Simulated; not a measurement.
# RbAlCd2B2: what a guessed cell relaxes into, part 2 of 2

The task: take a trial cell of RbAlCd2B2 to zero force and stress.

DFT PBE, scalar-relativistic, plane waves, PAW. The steps go on from the part before.

**4. Final relaxation**

The end of the coarse run is made exact in the group found at a tolerance of 0.06 Å and reduced to its primitive cell.

Contents of input.yaml:

```yaml
crystal:
  lattice:
    - [5.0846569783, 0.0, 0.0]
    - [0.0, 5.0846569783, 0.0]
    - [0.0, 0.0, 6.0106576748]
  atoms:
    - { symbol: Rb, position: [0.0, 0.0, 0.5] }
    - { symbol: Al, position: [0.0, 0.0, 0.0] }
    - { symbol: Cd, position: [0.5, 0.0, 0.0] }
    - { symbol: Cd, position: [0.0, 0.5, 0.0] }
    - { symbol: B, position: [0.5, 0.5, 0.6356677759] }
    - { symbol: B, position: [0.5, 0.5, 0.3643322241] }
basis:
  ecutwfc: 420
kpoints:
  mp_grid: { grid: [8, 8, 6] }
hamiltonian:
  xc: pbe
scf:
  occupations: { method: gaussian, width: 0.1 }
output:
  forces: true
  stress: true
  eigenvalues: true
  write_density: true
  write_potential: true
  elf: true
  volumetric_format: npy
relax:
  adjacent_minimum: "off"
  f_tol: 0.01
  max_steps: 80
  cell: { stress_tol: 0.05 }
```

Launch:

```
dft run input.yaml --threads 1 --pin off --max-ram 2048MiB --backend cpu --events-out ev --progress --plain --runs-dir out
```

Standard output:

```text
Warning: RAYON_NUM_THREADS=1 ignored (pool sized by the plan → 1); use --threads N
Engine: dft, x86_64-unknown-linux-gnu
Pseudopotentials: kind: paw
Pseudopotential: Rb, paw, valence charge 9, recommended cutoff 420 eV (normal), Rb.paw
Pseudopotential: Al, paw, valence charge 3, recommended cutoff 420 eV (normal), Al.paw
Pseudopotential: Cd, paw, valence charge 20, recommended cutoff 420 eV (normal), Cd.paw
Pseudopotential: B, paw, valence charge 3, recommended cutoff 420 eV (normal), B.paw
Functional definition: PBE
  parameter kappa = 0.804
  parameter beta = 0.06672455060314922
  exchange = pbe_x(kappa = kappa, mu = beta*pi^2/3)
  correlation = pbe_c(beta = beta)
Crystal: 6 atoms, lattice volume = 155.398 Å³
Basis set: ecut = 420 eV, 3061 PW (Γ), exchange–correlation on 72×72×90 points (8 copies of the dense FFT grid, shifted against one another)
Bands: 35, of which v1, the nominal top of the filled ones, is band 29 counted from 1 (28 counted from 0)
Symmetry: 16 space group operations
Space group: P4/mmm (ITA 123), of the structure as read, at distance tolerance 5.4e-5 Å
k-points: 60 of 384
Non-local potential: Rb, projectors of the file, l = 0: 3, l = 1: 2, l = 2: 2
Non-local potential: Al, projectors of the file, l = 0: 2, l = 1: 2, l = 2: 1
Non-local potential: Cd, projectors of the file, l = 0: 3, l = 1: 2, l = 2: 2, l = 3: 1
Non-local potential: B, projectors of the file, l = 0: 2, l = 1: 2, l = 2: 1
PAW form: soft (Blöchl's): semilocal exchange-correlation on the pseudo side does not see the compensation charge
PAW one-centre angular grid: Rb, 110 points (default); XC on 64 Gauss nodes
PAW one-centre angular grid: Al, 110 points (default); XC on 64 Gauss nodes
PAW one-centre angular grid: Cd, 590 points (default); XC on 64 Gauss nodes
PAW one-centre angular grid: B, 110 points (default); XC on 64 Gauss nodes
Initial density: superposition of atomic densities (neutral atoms: chi_scale 0, normalization atom), corrected by the library's trained network
Initial wavefunctions: pseudopotential atomic-orbital guess
Functional: x = pbe(κ = 0.804, μ = 0.2195149727645171), c = pbe(β = 0.06672455060314922)
SCF iter   1: F=—  HF=-20618.185472 eV  |F-HF|=—  |Δ(HF+E_count)|=         —  Δρ=3.97e-3  dr2=1.37e-1  ethr=1.77e-3  ⟨swp⟩=7.7  Hψ=8924  notcnv=0
preconditioner: auto → LDOS  [metal: Δε(μ)=0.002 eV  Ē_g=9.227 eV  σ=0.100 eV  W_gap=0.01  n_scr=28 (ndim 8)  ℏωp=18.8 eV  f_vac=0.023  D(μ)=5.42/eV (n_scr^D=40)  β→1.0]
SCF iter   2: F=—  HF=-20618.171368 eV  |F-HF|=—  |Δ(HF+E_count)|=   1.41e-2  Δρ=1.77e-3  dr2=7.16e-3  ethr=2.37e-4  ⟨swp⟩=1.2  Hψ=2595  notcnv=0  defer=3
SCF iter   3: F=—  HF=-20618.171272 eV  |F-HF|=—  |Δ(HF+E_count)|=   9.66e-5  Δρ=5.95e-4  dr2=1.34e-3  ethr=1.23e-5  ⟨swp⟩=2.0  Hψ=2401  notcnv=0  defer=3
SCF iter   4: F=—  HF=-20618.171127 eV  |F-HF|=—  |Δ(HF+E_count)|=   1.44e-4  Δρ=1.22e-4  dr2=2.95e-5  ethr=2.31e-6  ⟨swp⟩=2.0  Hψ=2349  notcnv=0  defer=3
SCF iter   5: F=—  HF=-20618.171178 eV  |F-HF|=—  |Δ(HF+E_count)|=   5.07e-5  Δρ=4.03e-5  dr2=3.20e-6  ethr=5.09e-8  ⟨swp⟩=2.1  Hψ=3264  notcnv=0  defer=3
SCF iter   6: F=—  HF=-20618.171179 eV  |F-HF|=—  |Δ(HF+E_count)|=   7.32e-7  Δρ=2.25e-5  dr2=6.65e-7  ethr=5.52e-9  ⟨swp⟩=2.0  Hψ=3660  notcnv=0  defer=3
SCF iter   7: F=-20618.171179 eV  HF=-20618.171179 eV  |F-HF|=2.04e-8  |Δ(HF+E_count)|=   1.66e-7  Δρ=6.82e-6  dr2=7.10e-8  ethr=1.72e-10  ⟨swp⟩=14.1  Hψ=17358  notcnv=0
SCF 1 converged in 7 iterations: F = -20618.171179 eV  dr2 = 7.10e-8
relax step   1: F+E_penalty+E_count = -20618.17117854 eV  Δ(F+E_penalty+E_count) = +0.000e0 eV  max|allowed force component| = 2.354e-1 eV/Å  Δτ_max = 0.0000 Å  P = +0.062 GPa  Ω = 155.398 Å³  (7 SCF iters, dr2 threshold 1.00e-7 eV, accepted)
Crystal: 6 atoms, lattice volume = 156.745 Å³
Basis set: ecut = 420 eV, 3069 PW (Γ), exchange–correlation on 72×72×90 points (8 copies of the dense FFT grid, shifted against one another)
Initial density: handed on by an earlier stage of this run
Initial wavefunctions: those handed on with the density
iter 1 solved again at ethr=1.59e-6 eV; its pass at ethr=3.10e-3 eV (dr2=9.24e-4 eV) is discarded
SCF iter   1: F=—  HF=-20618.175706 eV  |F-HF|=—  |Δ(HF+E_count)|=         —  Δρ=5.00e-4  dr2=8.82e-4  ethr=1.59e-6  ⟨swp⟩=2.2  Hψ=11612  notcnv=0
preconditioner: auto → LDOS  [metal: Δε(μ)=0.010 eV  Ē_g=9.280 eV  σ=0.100 eV  W_gap=0.05  n_scr=28 (ndim 8)  ℏωp=18.8 eV  f_vac=0.016  D(μ)=5.83/eV (n_scr^D=40)  β→1.0]
SCF iter   2: F=—  HF=-20618.175598 eV  |F-HF|=—  |Δ(HF+E_count)|=   1.08e-4  Δρ=3.02e-4  dr2=1.46e-4  ethr=1.52e-6  ⟨swp⟩=2.0  Hψ=3064  notcnv=0
SCF iter   3: F=—  HF=-20618.175634 eV  |F-HF|=—  |Δ(HF+E_count)|=   3.59e-5  Δρ=2.35e-4  dr2=7.08e-5  ethr=2.52e-7  ⟨swp⟩=2.0  Hψ=3745  notcnv=0
SCF iter   4: F=—  HF=-20618.175611 eV  |F-HF|=—  |Δ(HF+E_count)|=   2.25e-5  Δρ=3.71e-5  dr2=5.10e-6  ethr=1.22e-7  ⟨swp⟩=2.0  Hψ=3480  notcnv=0
SCF iter   5: F=-20618.175611 eV  HF=-20618.175611 eV  |F-HF|=5.75e-8  |Δ(HF+E_count)|=   4.78e-7  Δρ=6.84e-6  dr2=1.50e-7  ethr=1.03e-9  ⟨swp⟩=9.9  Hψ=15841  notcnv=0
SCF 2 converged in 5 iterations: F = -20618.175611 eV  dr2 = 1.50e-7
relax step   2: F+E_penalty+E_count = -20618.17561089 eV  Δ(F+E_penalty+E_count) = -4.432e-3 eV  max|allowed force component| = 1.018e-1 eV/Å  Δτ_max = 0.0110 Å  P = +0.026 GPa  Ω = 156.745 Å³  energy of the carried Pulay correction = -3.954e-4 eV  (5 SCF iters, dr2 threshold 6.00e-7 eV, accepted)
Crystal: 6 atoms, lattice volume = 157.648 Å³
Basis set: ecut = 420 eV, 3093 PW (Γ), exchange–correlation on 72×72×90 points (8 copies of the dense FFT grid, shifted against one another)
iter 1 solved again at ethr=9.82e-7 eV; its pass at ethr=3.10e-3 eV (dr2=5.70e-4 eV) is discarded
SCF iter   1: F=—  HF=-20618.176279 eV  |F-HF|=—  |Δ(HF+E_count)|=         —  Δρ=3.56e-4  dr2=5.16e-4  ethr=9.82e-7  ⟨swp⟩=3.0  Hψ=10495  notcnv=0
preconditioner: auto → LDOS  [metal: Δε(μ)=0.013 eV  Ē_g=9.270 eV  σ=0.100 eV  W_gap=0.08  n_scr=28 (ndim 8)  ℏωp=18.7 eV  f_vac=0.017  D(μ)=5.90/eV (n_scr^D=40)  β→1.0]
SCF iter   2: F=—  HF=-20618.176257 eV  |F-HF|=—  |Δ(HF+E_count)|=   2.20e-5  Δρ=2.36e-4  dr2=8.80e-5  ethr=8.89e-7  ⟨swp⟩=2.0  Hψ=3114  notcnv=0
SCF iter   3: F=—  HF=-20618.176252 eV  |F-HF|=—  |Δ(HF+E_count)|=   4.88e-6  Δρ=1.73e-4  dr2=4.17e-5  ethr=1.52e-7  ⟨swp⟩=2.0  Hψ=3787  notcnv=0
SCF iter   4: F=—  HF=-20618.176240 eV  |F-HF|=—  |Δ(HF+E_count)|=   1.26e-5  Δρ=2.76e-5  dr2=3.06e-6  ethr=7.18e-8  ⟨swp⟩=2.1  Hψ=3436  notcnv=0
SCF iter   5: F=-20618.176239 eV  HF=-20618.176239 eV  |F-HF|=1.57e-8  |Δ(HF+E_count)|=   2.62e-7  Δρ=6.76e-6  dr2=9.29e-8  ethr=1.03e-9  ⟨swp⟩=12.2  Hψ=15932  notcnv=0
SCF 3 converged in 5 iterations: F = -20618.176239 eV  dr2 = 9.29e-8
relax step   3: F+E_penalty+E_count = -20618.17623929 eV  Δ(F+E_penalty+E_count) = -6.284e-4 eV  max|allowed force component| = 7.935e-3 eV/Å  Δτ_max = 0.0073 Å  P = +0.008 GPa  Ω = 157.648 Å³  energy of the carried Pulay correction = -6.584e-4 eV  (5 SCF iters, dr2 threshold 6.00e-7 eV, accepted)
Initial wavefunctions: pseudopotential atomic-orbital guess (no wavefunctions were taken with the density)
iter 1 solved again at ethr=1.50e-6 eV; its pass at ethr=3.10e-3 eV (dr2=8.71e-4 eV) is discarded
SCF iter   1: F=—  HF=-20618.176875 eV  |F-HF|=—  |Δ(HF+E_count)|=         —  Δρ=3.11e-5  dr2=4.11e-7  ethr=1.50e-6  ⟨swp⟩=3.0  Hψ=13884  notcnv=0
eigensolver tolerance schedule: the retry pair's looser diagonalisation over-reported the residual by 2121.47 of it (diagonalisation noise at an unbounded share of the residual, at the tolerance the schedule requests for it); recorded, not acted on — ethr = c·dr2/N_el stays at c = 1.0e-1
preconditioner: auto → LDOS  [metal: Δε(μ)=0.010 eV  Ē_g=9.267 eV  σ=0.100 eV  W_gap=0.06  n_scr=28 (ndim 8)  ℏωp=18.7 eV  f_vac=0.018  D(μ)=5.92/eV (n_scr^D=40)  β→1.0]
SCF iter   2: F=—  HF=-20618.176925 eV  |F-HF|=—  |Δ(HF+E_count)|=   4.94e-5  Δρ=1.46e-5  dr2=2.49e-7  ethr=7.08e-10  ⟨swp⟩=3.3  Hψ=4841  notcnv=0
SCF iter   3: F=—  HF=-20618.176925 eV  |F-HF|=—  |Δ(HF+E_count)|=   6.99e-8  Δρ=5.46e-6  dr2=3.34e-8  ethr=4.29e-10  ⟨swp⟩=2.0  Hψ=3796  notcnv=0
SCF iter   4: F=—  HF=-20618.176925 eV  |F-HF|=—  |Δ(HF+E_count)|=   5.13e-9  Δρ=8.34e-7  dr2=1.76e-9  ethr=5.75e-11  ⟨swp⟩=2.0  Hψ=3343  notcnv=0
SCF iter   5: F=—  HF=-20618.176925 eV  |F-HF|=—  |Δ(HF+E_count)|=  6.00e-10  Δρ=3.58e-7  dr2=4.12e-10  ethr=3.04e-12  ⟨swp⟩=2.0  Hψ=2525  notcnv=0
SCF iter   6: F=-20618.176925 eV  HF=-20618.176925 eV  |F-HF|=2.18e-11  |Δ(HF+E_count)|=  2.91e-11  Δρ=1.13e-7  dr2=4.02e-11  ethr=1.00e-12  ⟨swp⟩=6.9  Hψ=12132  notcnv=0
SCF 4 converged in 6 iterations: F = -20618.176925 eV  dr2 = 4.02e-11
relax step   4: F+E_penalty+E_count = -20618.17692452 eV  Δ(F+E_penalty+E_count) = -6.852e-4 eV  max|allowed force component| = 8.253e-3 eV/Å  Δτ_max = 0.0000 Å  P = +0.011 GPa  Ω = 157.648 Å³  stress off target by 2.77e-2 GPa  SCF on the basis re-selected at this cell (its energy is not comparable with the rows above)  (6 SCF iters)
basis re-selected at this cell: Δ(F+E_penalty+E_count) = -6.852e-4 eV, ΔP = +0.003 GPa vs the last step (what re-selecting the basis moved, of the pressure what is left beyond the Pulay correction that the steps carried, after the strain that the cell walked since its last selection, with what the two solves' SCF thresholds leave and, on support functions, any second-order correction that the steps lacked; it is no measure of the basis error at this ecutwfc). This SCF's stress stands 2.77e-2 GPa from its target on what of the cell is left free (relax.cell.stress_tol is 5.00e-2 GPa) and its largest allowed force component is 8.25e-3 eV/Å (relax.f_tol is 1.00e-2 eV/Å): within both
SCF converged after 6 iterations
Free energy (F): -20618.176925 eV
Harris-Foulkes:  -20618.176925 eV  (|F-HF|=2.18e-11)
Internal energy: -20618.147327 eV  (E = F + TS)
E sigma→0 (E₀):  -20618.162126 eV
Entropy (-TS):   -0.029597 eV (-4.933 meV/atom)
Fermi energy:    5.700743 eV
--- Per-component energies (eV) ---
  E_band       = -1183.428241
  E_kinetic    = 1300.342291
  E_local      = -9603.150322  (includes V_loc(G=0)·N_el)
  E_nonlocal   = 276.697472
  E_hartree    = 4319.483823
  E_xc         = -579.350678
  E_vxc        = -673.688283  (∫ρ·V_xc dr)
  E_paw        = -11406.532869  (= ΣΔE_a)
  E_vpaw       = -1122.597128  (= ΣTr[D̂ρ^β])
  E_aug_tail   = 0.000020  (compensation charges beyond the density's cutoff)
  E_ewald      = -4925.637065
  E_smearing   = -0.029597  (= −TS)
  E_closure    = 0.000000  (closes the sum)
  Σ components = -20618.176925   (vs F -20618.176925, Δ=0.00e0)
--- Forces (eV/Å), atoms counted from 1 ---
  atom   1  Rb     0.00000000     0.00000000     0.00000000
  atom   2  Al     0.00000000     0.00000000     0.00000000
  atom   3  Cd    -0.00000000     0.00000000     0.00000000
  atom   4  Cd    -0.00000000     0.00000000     0.00000000
  atom   5  B     -0.00000000    -0.00000000     0.00825304
  atom   6  B      0.00000000     0.00000000    -0.00825304
  max |Σ_I F_I| component: 1.93e-29 eV/Å
--- Stress (GPa, compression-positive) ---
        0.002891      -0.000000       0.000000
       -0.000000       0.002891       0.000000
        0.000000       0.000000       0.027709
  P = ⅓ Tr σ = 0.0112 GPa (0.112 kbar)
--- Band table (eV; the first three rows and the last of 60) ---
  k-point 0: bands = ["-97.0170", "-97.0168", "-58.1429", "-58.1429", "-58.0512", "-58.0508", "-58.0061", "-58.0061", "-21.3672", "-5.8942", "-5.3719", "-5.3719", "-3.9510", "-3.1946", "-3.0551", "-2.9927", "-2.9927", "-2.8479", "-2.7060", "-2.7060", "-2.6493", "-2.6214", "-1.9881", "-0.1795", "3.1072", "4.3261", "4.3261", "5.1365", "5.4935", "6.1110", "6.1110", "6.9639", "9.0468", "9.0848", "9.0848"]
  k-point 1: bands = ["-97.0170", "-97.0168", "-58.1429", "-58.1429", "-58.0512", "-58.0508", "-58.0061", "-58.0061", "-21.3670", "-5.9277", "-5.3730", "-5.3730", "-3.9169", "-3.1945", "-3.0549", "-2.9888", "-2.9888", "-2.8464", "-2.7065", "-2.7065", "-2.6486", "-2.6214", "-1.9256", "-0.2443", "3.2005", "4.3422", "4.3422", "5.1801", "5.4642", "6.0012", "6.0012", "6.6127", "9.2336", "9.2542", "9.2542"]
  k-point 2: bands = ["-97.0170", "-97.0168", "-58.1429", "-58.1429", "-58.0512", "-58.0508", "-58.0061", "-58.0061", "-21.3668", "-5.9907", "-5.3751", "-5.3751", "-3.8542", "-3.1944", "-3.0546", "-2.9810", "-2.9810", "-2.8433", "-2.7074", "-2.7074", "-2.6471", "-2.6214", "-1.7831", "-0.3908", "3.5234", "4.3754", "4.3754", "4.9097", "5.2765", "5.8111", "5.8111", "6.5894", "8.7269", "9.2055", "9.4414"]
  k-point 59: bands = ["-97.0169", "-97.0169", "-58.1445", "-58.1416", "-58.0510", "-58.0510", "-58.0074", "-58.0048", "-21.3642", "-5.9447", "-5.4204", "-5.4204", "-3.3792", "-3.3792", "-3.1114", "-2.9205", "-2.9205", "-2.8842", "-2.8693", "-2.6810", "-2.6810", "-2.6464", "-1.4677", "0.6756", "2.2303", "2.2303", "2.6622", "4.8359", "4.8359", "6.1598", "6.1880", "8.4652", "9.5924", "9.5924", "10.2029"]
--- Relaxed structure (3 steps of the walk, 3 accepted, 1 SCFs on fresh bases) ---
  F+E_penalty+E_count = -20618.17692452 eV   max|allowed force component| = 8.253e-3 eV/Å   (the final SCF, on the basis selected at the relaxed cell)
  cell:  # Å, volume = 157.6481 Å³
    - [5.085410720578775, 3.3014018429714447e-34, 6.192974491642985e-33]
    - [3.3014018429714447e-34, 5.085410720578775, 5.464389257332046e-34]
    - [7.213159168999102e-33, 6.459545524476808e-34, 6.095882811986464]
  atoms:
    - { symbol: Rb, position: [-1.0429353453637594e-34, 2.9345030923651828e-36, 0.5] }
    - { symbol: Al, position: [-1.2119636482223635e-33, 7.354752498301821e-36, 2.635549485807631e-82] }
    - { symbol: Cd, position: [0.5, -2.0997725908814757e-35, -8.552847072295026e-50] }
    - { symbol: Cd, position: [-1.1368009135540518e-33, 0.5, -5.345529420184391e-51] }
    - { symbol: B, position: [0.5, 0.5, 0.6326158952633627] }
    - { symbol: B, position: [0.5, 0.5, 0.3673841047366373] }
```

Wall time 25 s (1 thread of AMD EPYC 9R45 (Zen 5), shared host); peak memory 0.63 GiB.

Step by step:

```csv
step,energy from step 1 (eV/cell),largest force component (eV/Å),pressure (GPa),volume (Å³)
1,0.0000,0.2354,0.06,155.40
2,-0.0044,0.1018,0.03,156.75
3,-0.0051,0.0079,0.01,157.65
4,-0.0057,0.0083,0.01,157.65
```

Step 1 is the start. Step 4 repeats the geometry before it on a plane-wave basis chosen anew for that cell, so its energy need not be comparable with the rows above.

|  | before | after | change |
| --- | --- | --- | --- |
| a (Å) | 5.085 | 5.085 | 0.0 % |
| b (Å) | 5.085 | 5.085 | 0.0 % |
| c (Å) | 6.011 | 6.096 | +1.4 % |
| volume (Å³/atom) | 25.90 | 26.27 | +1.4 % |
| shortest distance (Å) | 1.631 | 1.617 | -0.9 % |
| space group (0.01 Å) | P4/mmm | P4/mmm | same |

Forces and stress were held to the start's 16 operations: a distortion of lower symmetry was not tested.

Density in a lattice plane of the grid's cell (edges 5.09 and 6.10 Å, at 0.000 of the third edge), which holds Rb and Al and Cd.

Values in e/Å³, 12 rows by 10 columns:
```
 0.10  0.17  0.25  0.40  3.30  9.35  3.30  0.40  0.25  0.17
 0.13  0.14  0.12  0.14  0.32  0.56  0.32  0.14  0.12  0.14
 0.12  0.09  0.06  0.05  0.07  0.08  0.07  0.05  0.06  0.09
 0.62  0.37  0.10  0.03  0.02  0.03  0.02  0.03  0.10  0.37
 2.08  1.55  0.34  0.04  0.02  0.02  0.02  0.04  0.34  1.55
 1.00  2.03  0.57  0.06  0.02  0.01  0.02  0.06  0.57  2.03
 2.08  1.55  0.34  0.04  0.02  0.02  0.02  0.04  0.34  1.55
 0.62  0.37  0.10  0.03  0.02  0.03  0.02  0.03  0.10  0.37
 0.12  0.09  0.06  0.05  0.07  0.08  0.07  0.05  0.06  0.09
 0.13  0.14  0.12  0.14  0.32  0.56  0.32  0.14  0.12  0.14
 0.10  0.17  0.25  0.40  3.30  9.35  3.30  0.40  0.25  0.17
 0.07  0.14  0.32  0.67  9.28 26.58  9.28  0.67  0.32  0.14
```
Columns run along the first of these edges and rows up along the second, over one cell in 10 and 12 even steps from the bottom left corner. Atoms in the plane (fractional): Rb at (1.00, 0.50), Al at (1.00, 1.00), Cd at (0.50, 0.00).

ELF in the same plane.

Ten even steps from '0' (0.01) to '9' (0.92):
```
31277423578753247721
12477522345432257742
33566432233322346653
22233322222222233322
11001111111111111001
44310000111110000134
98862000000000002688
88986200000000026898
25898410000000148985
02798510000000158972
25898410000000148985
88986200000000026898
98862000000000002688
44310000111110000134
11001111111111111001
22233322222222233322
33566432233322346653
12477522345432257742
31277423578753247721
53178423689863248713
```
Columns run along the first of these edges and rows up along the second, over one cell in 20 and 20 even steps from the bottom left corner. Atoms in the plane (fractional): Rb at (1.00, 0.50), Al at (1.00, 1.00), Cd at (0.50, 0.00).

Both are smooth fields of the valence electrons: close to the nuclei they are not physical.

The highest ELF values outside the cores: 0.89 on the B–B line, 0.7 Å from B; 0.88 beside B, off the lines to its neighbours, 0.9 Å from B; 0.80 on the Al–Cd line, 1.0 Å from Al.

**5. What came out**

This closing draws on all 2 parts. Changes of volume or cell count from the first structure of part 1.

```
                              quantity                                                                      value
symmetry at the end (tolerance 0.05 Å)                                               space group P4/mmm (No. 123)
                     conventional cell  a = 5.085 Å, b = 5.085 Å, c = 6.096 Å, α = 90.00°, β = 90.00°, γ = 90.00°
                                volume                                                              26.27 Å³/atom
              energy over the elements                                                              +1.24 eV/atom
                       gap on the mesh                                                               none (metal)
```

The space group P4/mmm (No. 123) is kept, and the volume per atom grows by 44.0 % from the first guess. With a positive formation energy it can't be a ground state. No finished test with a distortion of lower symmetry is shown, so the end may be a saddle point.
